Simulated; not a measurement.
**ZrNH3 (singlet): PBE, r2SCAN, PBE0, B3LYP, wB97M-V, B2PLYP, PBE-QIDH over vertical spin and charge gaps and displaced geometries, def2-SVP**

Aim: run ZrNH3 (singlet) with these functionals over vertical spin and charge gaps and displaced geometries, and hold them against the top wave-function level at the same points.

Program: an electronic-structure code, Gaussian basis. Level of theory: def2-SVP, all electrons in the functionals, frozen cores in the correlation of double hybrids and RPA. These are calculated values, not measurements.

To be run: PBE, r2SCAN, PBE0, B3LYP, wB97M-V, B2PLYP, PBE-QIDH, at charge 0, singlet; charge 1, doublet; displaced geometry v1; displaced geometry v2 (not every functional at every point).

15 further runs of the same task are left out: 7 that didn't finish, 8 set aside as unsound or not needed.

### Step 1. What is computed

The geometry is a PBE0/def2-TZVP stationary point (not a proven minimum). No spin-orbit coupling is included. Elements past krypton take def2 core potentials.

5 atoms, charge 0, spin multiplicity 1.

Atoms are counted from 1 here; the program's logs count them from 0.

Bond lengths: Zr1–N2 2.243 Å, N2–H3 1.025 Å, N2–H4 1.022 Å, N2–H5 1.022 Å. Angles: Zr1–N2–H3 102.6°, Zr1–N2–H4 113.7°, Zr1–N2–H5 113.7°, H3–N2–H4 109.1°, H3–N2–H5 109.1°, H4–N2–H5 108.3°.

No dispersion term is added; wB97M-V holds VV10 nonlocal correlation. B3LYP takes the VWN-RPA correlation.

The geometry shown and the zero of energy belong to the point charge 0, singlet. The yardstick, UCCSD(T), and other wave-function levels (R restricted, U unrestricted, valence and pair active spaces) come from earlier runs.

### Step 2. PBE, charge 0, singlet

File in.yaml:

```yaml
crystal:
  periodic: [false, false, false]
  atoms:
    - {symbol: Zr, position_ang: [0.000000, 0.000386, 0.362621]}
    - {symbol: N, position_ang: [-0.000001, 0.005526, -1.880403]}
    - {symbol: H, position_ang: [0.000095, -0.993912, -2.107000]}
    - {symbol: H, position_ang: [0.828533, 0.441180, -2.290710]}
    - {symbol: H, position_ang: [-0.828617, 0.441021, -2.290710]}
basis:
  gaussian: {orbitals: def2-SVP}
magnetization: {spin_polarized: true, initial_magnetization: 0}
hamiltonian: {xc: {name: PBE}}
output: {orbitals: {seedname: orbitals}}
```

Command:

```console
dft run in.yaml --threads 1 --pin off --events-out ev --progress --plain --max-ram 2393MiB
```

The program printed (excerpt; [...] marks lines left out):

```text
Functional definition: PBE
  name "PBE"
  cite "Perdew, Burke & Ernzerhof, Phys. Rev. Lett. 77, 3865 (1996) doi:10.1103/PhysRevLett.77.3865"
  parent pbe
[...]
624 factors; their error is unknown
[...]
mean field -2812.49852056 eV, -103.3574142504 hartree, gradient 2.3e-6 eV, S^2 1.202106; 18 other end points of the search recorded, 0 dependent functions left out
reference -2812.49856394 eV, -103.3574158447 hartree; 11, 11 occupied and 49, 49 virtual orbitals, 624 factors
Total energy: -2812.49856394 eV, -103.3574158447 hartree
```

Run time: 58 s. Hardware: 1 thread of Arm Neoverse V2, shared host.

From the report: ⟨S²⟩ of the determinant 1.202 (pure singlet: 0.00). The determinant is far from a pure spin state, so its energy mixes those of several spin states (harmless only where they are near-degenerate, as at dissociation).

### Step 3. PBE, charge 1, doublet

Changes to in.yaml since step 2:

```diff
@@ -10,3 +10,4 @@
   gaussian: {orbitals: def2-SVP}
-magnetization: {spin_polarized: true, initial_magnetization: 0}
+total_charge: 1
+magnetization: {spin_polarized: true, initial_magnetization: 1}
 hamiltonian: {xc: {name: PBE}}
```

Same command.

The program printed (excerpt; [...] marks lines left out):

```text
Functional definition: PBE
  name "PBE"
  cite "Perdew, Burke & Ernzerhof, Phys. Rev. Lett. 77, 3865 (1996) doi:10.1103/PhysRevLett.77.3865"
  parent pbe
[...]
624 factors; their error is unknown
[...]
mean field -2807.25088057 eV, -103.1645670381 hartree, gradient 4.9e-6 eV, S^2 1.649653; 21 other end points of the search recorded, 0 dependent functions left out
reference -2807.25093029 eV, -103.1645688650 hartree; 11, 10 occupied and 49, 50 virtual orbitals, 624 factors
Total energy: -2807.25093029 eV, -103.1645688650 hartree
```

It took 46 s on 1 thread of Arm Neoverse V2, shared host.

From the report: ⟨S²⟩ of the determinant 1.650 (pure doublet: 0.75). The determinant is far from a pure spin state, so its energy mixes those of several spin states (harmless only where they are near-degenerate, as at dissociation).

From charge 0, singlet: +5.248 eV.

### Step 4. PBE, displaced geometry v1

File in.yaml:

```yaml
crystal:
  periodic: [false, false, false]
  atoms:
    - {symbol: Zr, position_ang: [0.001100, 0.002288, 0.365491]}
    - {symbol: N, position_ang: [0.000267, -0.008715, -1.888687]}
    - {symbol: H, position_ang: [0.048327, -0.948843, -2.157897]}
    - {symbol: H, position_ang: [0.773987, 0.423435, -2.311804]}
    - {symbol: H, position_ang: [-0.925548, 0.439455, -2.363294]}
basis:
  gaussian: {orbitals: def2-SVP}
magnetization: {spin_polarized: true, initial_magnetization: 0}
hamiltonian: {xc: {name: PBE}}
output: {orbitals: {seedname: orbitals}}
```

Launched as before.

The program printed (excerpt; [...] marks lines left out):

```text
Functional definition: PBE
  name "PBE"
  cite "Perdew, Burke & Ernzerhof, Phys. Rev. Lett. 77, 3865 (1996) doi:10.1103/PhysRevLett.77.3865"
  parent pbe
[...]
624 factors; their error is unknown
[...]
mean field -2812.24517662 eV, -103.3481040324 hartree, gradient 1.6e-6 eV, S^2 1.203274; 10 other end points of the search recorded, 0 dependent functions left out
reference -2812.24522023 eV, -103.3481056353 hartree; 11, 11 occupied and 49, 49 virtual orbitals, 624 factors
Total energy: -2812.24522023 eV, -103.3481056353 hartree
```

Run time: 23 s. Hardware: 1 thread of Arm Neoverse V2, shared host.

From the report: ⟨S²⟩ of the determinant 1.203 (pure singlet: 0.00). The determinant is far from a pure spin state, so its energy mixes those of several spin states (harmless only where they are near-degenerate, as at dissociation).

From charge 0, singlet: +0.253 eV.

### Step 5. PBE, displaced geometry v2

File in.yaml:

```yaml
crystal:
  periodic: [false, false, false]
  atoms:
    - {symbol: Zr, position_ang: [0.023210, 0.001182, 0.361645]}
    - {symbol: N, position_ang: [-0.141665, 0.014695, -1.869786]}
    - {symbol: H, position_ang: [-0.064948, -1.017166, -2.104563]}
    - {symbol: H, position_ang: [0.846597, 0.362656, -2.270059]}
    - {symbol: H, position_ang: [-0.913611, 0.343364, -2.372942]}
basis:
  gaussian: {orbitals: def2-SVP}
magnetization: {spin_polarized: true, initial_magnetization: 0}
hamiltonian: {xc: {name: PBE}}
output: {orbitals: {seedname: orbitals}}
```

Same command.

The program printed (excerpt; [...] marks lines left out):

```text
Functional definition: PBE
  name "PBE"
  cite "Perdew, Burke & Ernzerhof, Phys. Rev. Lett. 77, 3865 (1996) doi:10.1103/PhysRevLett.77.3865"
  parent pbe
[...]
624 factors; their error is unknown
[...]
mean field -2812.26812803 eV, -103.3489474814 hartree, gradient 6.2e-6 eV, S^2 1.166144; 20 other end points of the search recorded, 0 dependent functions left out
reference -2812.26817160 eV, -103.3489490824 hartree; 11, 11 occupied and 49, 49 virtual orbitals, 624 factors
Total energy: -2812.26817160 eV, -103.3489490824 hartree
```

It took 52 s on 1 thread of Arm Neoverse V2, shared host.

From the report: ⟨S²⟩ of the determinant 1.166 (pure singlet: 0.00). The determinant is far from a pure spin state, so its energy mixes those of several spin states (harmless only where they are near-degenerate, as at dissociation).

From charge 0, singlet: +0.230 eV.

### Step 6. r2SCAN, charge 0, singlet

File in.yaml:

```yaml
crystal:
  periodic: [false, false, false]
  atoms:
    - {symbol: Zr, position_ang: [0.000000, 0.000386, 0.362621]}
    - {symbol: N, position_ang: [-0.000001, 0.005526, -1.880403]}
    - {symbol: H, position_ang: [0.000095, -0.993912, -2.107000]}
    - {symbol: H, position_ang: [0.828533, 0.441180, -2.290710]}
    - {symbol: H, position_ang: [-0.828617, 0.441021, -2.290710]}
basis:
  gaussian: {orbitals: def2-SVP}
magnetization: {spin_polarized: true, initial_magnetization: 0}
hamiltonian: {xc: {name: r2SCAN}}
```

Same command.

The program printed (excerpt; [...] marks lines left out):

```text
Functional definition: r2SCAN
  name "r2SCAN"
  cite "Furness, Kaplan, Ning, Perdew & Sun, J. Phys. Chem. Lett. 11, 8208 (2020) doi:10.1021/acs.jpclett.0c02405"
  cite "Furness, Kaplan, Ning, Perdew & Sun, J. Phys. Chem. Lett. 11, 9248 (2020) doi:10.1021/acs.jpclett.0c03077"
  parent r2scan
[...]
624 factors; their error is unknown
[...]
mean field -2813.82457781 eV, -103.4061459558 hartree, gradient 2.4e-6 eV, S^2 1.405261; 20 other end points of the search recorded, 0 dependent functions left out
reference -2813.82460939 eV, -103.4061471164 hartree; 11, 11 occupied and 49, 49 virtual orbitals, 624 factors
Total energy: -2813.82460939 eV, -103.4061471164 hartree
```

It took 2.3 min on 1 thread of Arm Neoverse V2, shared host.

From the report: ⟨S²⟩ of the determinant 1.405 (pure singlet: 0.00). The determinant is far from a pure spin state, so its energy mixes those of several spin states (harmless only where they are near-degenerate, as at dissociation).

### Step 7. r2SCAN, charge 1, doublet

Changes to in.yaml since step 6:

```diff
@@ -10,3 +10,5 @@
   gaussian: {orbitals: def2-SVP}
-magnetization: {spin_polarized: true, initial_magnetization: 0}
+total_charge: 1
+magnetization: {spin_polarized: true, initial_magnetization: 1}
 hamiltonian: {xc: {name: r2SCAN}}
+output: {forces: true}
```

Launched as before.

The program printed:

```text
Functional definition: r2SCAN
  name "r2SCAN"
  cite "Furness, Kaplan, Ning, Perdew & Sun, J. Phys. Chem. Lett. 11, 8208 (2020) doi:10.1021/acs.jpclett.0c02405"
  cite "Furness, Kaplan, Ning, Perdew & Sun, J. Phys. Chem. Lett. 11, 9248 (2020) doi:10.1021/acs.jpclett.0c03077"
  parent r2scan
  parameter k0 = 0.174
  parameter k1 = 0.065
  parameter a1 = 4.9479
  exchange = r2scan_x(k0 = k0, k1 = k1, a1 = a1)
  correlation = r2scan_c
624 factors; their error is unknown
mean field evaluation 1: about -2789.7035 eV, gradient 6.3e1 eV
mean field evaluation 2: about -2730.9449 eV, gradient 1.0e2 eV
mean field evaluation 4: about -2805.9704 eV, gradient 1.5e1 eV
mean field evaluation 8: about -2808.5934 eV, gradient 3.9e-1 eV
mean field evaluation 16: about -2808.5744 eV, gradient 4.7e-3 eV
mean field evaluation 32: about -2808.7565 eV, gradient 9.3e-2 eV
mean field evaluation 64: about -2808.3478 eV, gradient 3.9e-1 eV
mean field evaluation 96: about -2808.3092 eV, gradient 4.5e-3 eV
mean field evaluation 128: about -2808.3633 eV, gradient 3.8e0 eV
mean field evaluation 160: about -2808.7447 eV, gradient 3.3e-1 eV
mean field evaluation 192: about -2808.5156 eV, gradient 2.4e-1 eV
mean field evaluation 224: about -2808.7564 eV, gradient 7.9e-2 eV
mean field evaluation 256: about -2808.7459 eV, gradient 1.5e-1 eV
mean field evaluation 288: about -2808.7517 eV, gradient 1.1e-1 eV
mean field -2808.75155390 eV, -103.2197157657 hartree, gradient 3.2e-6 eV, S^2 1.692830; 26 other end points of the search recorded, 0 dependent functions left out
the calculation of the forces begins
reference -2808.75157987 eV, -103.2197167202 hartree; 11, 10 occupied and 49, 50 virtual orbitals, 624 factors
Total energy: -2808.75157987 eV, -103.2197167202 hartree
Atom 0 at     0.000000     0.000386     0.362621 Å, force    -0.000008     0.086122     0.301159 eV/Å
Atom 1 at    -0.000001     0.005526    -1.880403 Å, force    -0.000003     0.029999     0.683081 eV/Å
Atom 2 at     0.000095    -0.993912    -2.107000 Å, force     0.000012    -0.122521    -0.451960 eV/Å
Atom 3 at     0.828533     0.441180    -2.290710 Å, force     0.161362     0.003216    -0.266140 eV/Å
Atom 4 at    -0.828617     0.441021    -2.290710 Å, force    -0.161363     0.003185    -0.266140 eV/Å
Dipole moment:     0.000001    -0.010072    -0.489471 e Å
```

It took 2 min on 1 thread of Arm Neoverse V2, shared host.

From the report: ⟨S²⟩ of the determinant 1.693 (pure doublet: 0.75). The determinant is far from a pure spin state, so its energy mixes those of several spin states (harmless only where they are near-degenerate, as at dissociation).

From charge 0, singlet: +5.073 eV.

### Step 8. r2SCAN, displaced geometry v1

File in.yaml:

```yaml
crystal:
  periodic: [false, false, false]
  atoms:
    - {symbol: Zr, position_ang: [0.001100, 0.002288, 0.365491]}
    - {symbol: N, position_ang: [0.000267, -0.008715, -1.888687]}
    - {symbol: H, position_ang: [0.048327, -0.948843, -2.157897]}
    - {symbol: H, position_ang: [0.773987, 0.423435, -2.311804]}
    - {symbol: H, position_ang: [-0.925548, 0.439455, -2.363294]}
basis:
  gaussian: {orbitals: def2-SVP}
magnetization: {spin_polarized: true, initial_magnetization: 0}
hamiltonian: {xc: {name: r2SCAN}}
output: {forces: true}
```

The command is unchanged.

The program printed:

```text
Functional definition: r2SCAN
  name "r2SCAN"
  cite "Furness, Kaplan, Ning, Perdew & Sun, J. Phys. Chem. Lett. 11, 8208 (2020) doi:10.1021/acs.jpclett.0c02405"
  cite "Furness, Kaplan, Ning, Perdew & Sun, J. Phys. Chem. Lett. 11, 9248 (2020) doi:10.1021/acs.jpclett.0c03077"
  parent r2scan
  parameter k0 = 0.174
  parameter k1 = 0.065
  parameter a1 = 4.9479
  exchange = r2scan_x(k0 = k0, k1 = k1, a1 = a1)
  correlation = r2scan_c
624 factors; their error is unknown
mean field evaluation 1: about -2805.9004 eV, gradient 3.7e1 eV
mean field evaluation 2: about -2787.7352 eV, gradient 6.1e1 eV
mean field evaluation 4: about -2812.1143 eV, gradient 5.3e0 eV
mean field evaluation 8: about -2812.2135 eV, gradient 3.7e0 eV
mean field evaluation 16: about -2813.0861 eV, gradient 3.5e0 eV
mean field evaluation 32: about -2813.5456 eV, gradient 3.5e-3 eV
mean field evaluation 64: about -2813.5456 eV, gradient 2.3e-6 eV
mean field evaluation 96: about -2813.5341 eV, gradient 1.1e-1 eV
mean field evaluation 128: about -2813.5444 eV, gradient 1.3e-1 eV
mean field evaluation 160: about -2813.5262 eV, gradient 2.5e-1 eV
mean field evaluation 192: about -2813.5099 eV, gradient 2.0e-1 eV
mean field evaluation 224: about -2813.5086 eV, gradient 1.8e0 eV
mean field evaluation 256: about -2813.1884 eV, gradient 1.8e0 eV
mean field evaluation 288: about -2813.5140 eV, gradient 7.7e-1 eV
mean field -2813.56011303 eV, -103.3964270544 hartree, gradient 5.2e-6 eV, S^2 1.417070; 20 other end points of the search recorded, 0 dependent functions left out
the calculation of the forces begins
reference -2813.56014384 eV, -103.3964281866 hartree; 11, 11 occupied and 49, 49 virtual orbitals, 624 factors
Total energy: -2813.56014384 eV, -103.3964281866 hartree
Atom 0 at     0.001100     0.002288     0.365491 Å, force     0.002833     0.051517     0.367732 eV/Å
Atom 1 at     0.000267    -0.008715    -1.888687 Å, force    -3.965242     2.369213     0.045148 eV/Å
Atom 2 at     0.048327    -0.948843    -2.157897 Å, force    -0.113336    -2.383096    -0.722222 eV/Å
Atom 3 at     0.773987     0.423435    -2.311804 Å, force     1.700562     1.168326    -0.876194 eV/Å
Atom 4 at    -0.925548     0.439455    -2.363294 Å, force     2.375183    -1.205961     1.185536 eV/Å
Dipole moment:    -0.004818     0.002899    -0.904396 e Å
```

It took 2.1 min on 1 thread of Arm Neoverse V2, shared host.

From the report: ⟨S²⟩ of the determinant 1.417 (pure singlet: 0.00). The determinant is far from a pure spin state, so its energy mixes those of several spin states (harmless only where they are near-degenerate, as at dissociation).

From charge 0, singlet: +0.264 eV.

### Step 9. r2SCAN, displaced geometry v2

File in.yaml:

```yaml
crystal:
  periodic: [false, false, false]
  atoms:
    - {symbol: Zr, position_ang: [0.023210, 0.001182, 0.361645]}
    - {symbol: N, position_ang: [-0.141665, 0.014695, -1.869786]}
    - {symbol: H, position_ang: [-0.064948, -1.017166, -2.104563]}
    - {symbol: H, position_ang: [0.846597, 0.362656, -2.270059]}
    - {symbol: H, position_ang: [-0.913611, 0.343364, -2.372942]}
basis:
  gaussian: {orbitals: def2-SVP}
magnetization: {spin_polarized: true, initial_magnetization: 0}
hamiltonian: {xc: {name: r2SCAN}}
```

The command is unchanged.

The program printed (excerpt; [...] marks lines left out):

```text
Functional definition: r2SCAN
  name "r2SCAN"
  cite "Furness, Kaplan, Ning, Perdew & Sun, J. Phys. Chem. Lett. 11, 8208 (2020) doi:10.1021/acs.jpclett.0c02405"
  cite "Furness, Kaplan, Ning, Perdew & Sun, J. Phys. Chem. Lett. 11, 9248 (2020) doi:10.1021/acs.jpclett.0c03077"
  parent r2scan
[...]
624 factors; their error is unknown
[...]
mean field -2813.55297178 eV, -103.3961646182 hartree, gradient 9.8e-6 eV, S^2 1.397956; 10 other end points of the search recorded, 0 dependent functions left out
reference -2813.55300367 eV, -103.3961657902 hartree; 11, 11 occupied and 49, 49 virtual orbitals, 624 factors
Total energy: -2813.55300367 eV, -103.3961657902 hartree
```

Run time: 68 s. Hardware: 1 thread of Arm Neoverse V2, shared host.

From the report: ⟨S²⟩ of the determinant 1.398 (pure singlet: 0.00). The determinant is far from a pure spin state, so its energy mixes those of several spin states (harmless only where they are near-degenerate, as at dissociation).

From charge 0, singlet: +0.272 eV.

### Step 10. PBE0, charge 0, singlet

File in.yaml:

```yaml
crystal:
  periodic: [false, false, false]
  atoms:
    - {symbol: Zr, position_ang: [0.000000, 0.000386, 0.362621]}
    - {symbol: N, position_ang: [-0.000001, 0.005526, -1.880403]}
    - {symbol: H, position_ang: [0.000095, -0.993912, -2.107000]}
    - {symbol: H, position_ang: [0.828533, 0.441180, -2.290710]}
    - {symbol: H, position_ang: [-0.828617, 0.441021, -2.290710]}
basis:
  gaussian: {orbitals: def2-SVP}
magnetization: {spin_polarized: true, initial_magnetization: 0}
hamiltonian: {xc: {name: PBE0}}
output: {orbitals: {seedname: orbitals}}
```

Same command.

The program printed (excerpt; [...] marks lines left out):

```text
Functional definition: PBE0
  name "PBE0"
  cite "Adamo & Barone, J. Chem. Phys. 110, 6158 (1999) doi:10.1063/1.478522"
  cite "Perdew, Burke & Ernzerhof, Phys. Rev. Lett. 77, 3865 (1996) doi:10.1103/PhysRevLett.77.3865"
  parent pbe
[...]
699 factors; their error is unknown
[...]
mean field -2812.07439620 eV, -103.3418279677 hartree, gradient 2.3e-6 eV, S^2 1.168435; 13 other end points of the search recorded, 0 dependent functions left out
reference -2812.07442883 eV, -103.3418291670 hartree; 11, 11 occupied and 49, 49 virtual orbitals, 699 factors
Total energy: -2812.07442883 eV, -103.3418291670 hartree
```

Run time: 36 s. Hardware: 1 thread of Arm Neoverse V2, shared host.

From the report: ⟨S²⟩ of the determinant 1.168 (pure singlet: 0.00). The determinant is far from a pure spin state, so its energy mixes those of several spin states (harmless only where they are near-degenerate, as at dissociation).

### Step 11. PBE0, charge 1, doublet

Changes to in.yaml since step 10:

```diff
@@ -10,4 +10,5 @@
   gaussian: {orbitals: def2-SVP}
-magnetization: {spin_polarized: true, initial_magnetization: 0}
+total_charge: 1
+magnetization: {spin_polarized: true, initial_magnetization: 1}
 hamiltonian: {xc: {name: PBE0}}
-output: {orbitals: {seedname: orbitals}}
+output: {forces: true, orbitals: {seedname: orbitals}}
```

The command is unchanged.

The program printed:

```text
Functional definition: PBE0
  name "PBE0"
  cite "Adamo & Barone, J. Chem. Phys. 110, 6158 (1999) doi:10.1063/1.478522"
  cite "Perdew, Burke & Ernzerhof, Phys. Rev. Lett. 77, 3865 (1996) doi:10.1103/PhysRevLett.77.3865"
  parent pbe
  parameter a = 0.25
  parameter kappa = 0.804
  parameter beta = 0.06672455060314922
  exchange = (1 - a)*pbe_x(kappa = kappa, mu = beta*pi^2/3) + a*exact_x
  correlation = pbe_c(beta = beta)
630 factors; integrals over basis functions are off by at most 1.1e-3 eV
mean field evaluation 1: about -2791.5348 eV, gradient 5.9e1 eV
mean field evaluation 2: about -2747.6545 eV, gradient 9.7e1 eV
mean field evaluation 4: about -2806.1186 eV, gradient 4.8e0 eV
mean field evaluation 8: about -2806.4253 eV, gradient 7.8e-1 eV
mean field evaluation 16: about -2806.8939 eV, gradient 4.1e-1 eV
mean field evaluation 32: about -2806.9569 eV, gradient 3.7e-6 eV
mean field evaluation 64: about -2806.9461 eV, gradient 3.1e-2 eV
mean field -2806.95687971 eV, -103.1537627058 hartree, gradient 2.8e-8 eV, S^2 1.671665; 5 other end points of the search recorded, 0 dependent functions left out
the calculation of the forces begins
reference -2806.95691656 eV, -103.1537640598 hartree; 11, 10 occupied and 49, 50 virtual orbitals, 630 factors
Total energy: -2806.95691656 eV, -103.1537640598 hartree
Atom 0 at     0.000000     0.000386     0.362621 Å, force    -0.000008     0.086339     0.313165 eV/Å
Atom 1 at    -0.000001     0.005526    -1.880403 Å, force    -0.000004     0.039525     0.609438 eV/Å
Atom 2 at     0.000095    -0.993912    -2.107000 Å, force     0.000006    -0.064463    -0.443852 eV/Å
Atom 3 at     0.828533     0.441180    -2.290710 Å, force     0.107968    -0.030690    -0.239376 eV/Å
Atom 4 at    -0.828617     0.441021    -2.290710 Å, force    -0.107962    -0.030711    -0.239376 eV/Å
Dipole moment:     0.000001    -0.009557    -0.476937 e Å
```

Run time: 20 s. Hardware: 1 thread of Arm Neoverse V2, shared host.

From the report: ⟨S²⟩ of the determinant 1.672 (pure doublet: 0.75). The determinant is far from a pure spin state, so its energy mixes those of several spin states (harmless only where they are near-degenerate, as at dissociation).

From charge 0, singlet: +5.118 eV.

Orbitals, density, ELF and potential are computed afterwards from the orbital file.

Frontier orbitals at PBE0/def2-SVP (alpha spin), with the share of their density that lies nearest to each atom:

```
orbital  energy (eV)   lies on
 HOMO-1       -10.02  Zr1 94 %
   HOMO        -9.85  Zr1 91 %
   LUMO        -6.74  Zr1 94 %
```

ELF in a plane through or near 2 of the atoms.

Values, 10 rows by 14 columns:
```
0.00 0.00 0.00 0.00 0.00 0.00 0.00 0.00 0.00 0.00 0.00 0.00 0.00 0.00
0.00 0.01 0.06 0.18 0.21 0.16 0.02 0.00 0.00 0.00 0.00 0.00 0.00 0.00
0.00 0.14 0.41 0.45 0.41 0.35 0.02 0.05 0.27 0.04 0.00 0.00 0.00 0.00
0.01 0.16 0.26 0.28 0.27 0.18 0.11 0.72 0.93 0.63 0.00 0.00 0.00 0.00
0.00 0.01 0.07 0.79 0.80 0.51 0.76 0.70 0.89 0.41 0.01 0.00 0.00 0.00
0.00 0.00 0.07 0.87 0.35 0.68 0.89 0.26 0.77 0.23 0.02 0.00 0.00 0.00
0.01 0.07 0.13 0.39 0.50 0.21 0.29 0.83 0.95 0.65 0.01 0.00 0.00 0.00
0.00 0.22 0.43 0.38 0.32 0.27 0.03 0.29 0.76 0.24 0.00 0.00 0.00 0.00
0.00 0.03 0.19 0.36 0.38 0.31 0.03 0.00 0.00 0.00 0.00 0.00 0.00 0.00
0.00 0.00 0.00 0.02 0.03 0.02 0.00 0.00 0.00 0.00 0.00 0.00 0.00 0.00
```
The map spans 9.2 Å across and 6.9 Å up, centred on the molecule. Atoms in the plane (x, y in Å): Zr1 (-2.0, 0.0), N2 (0.2, 0.0).

On the surface of density 0.002 e/bohr³ the electrostatic potential runs from 5.00 to 9.80 V.

The spin density lies nearest to Zr1 92 %.

[end of part 1 of 3]
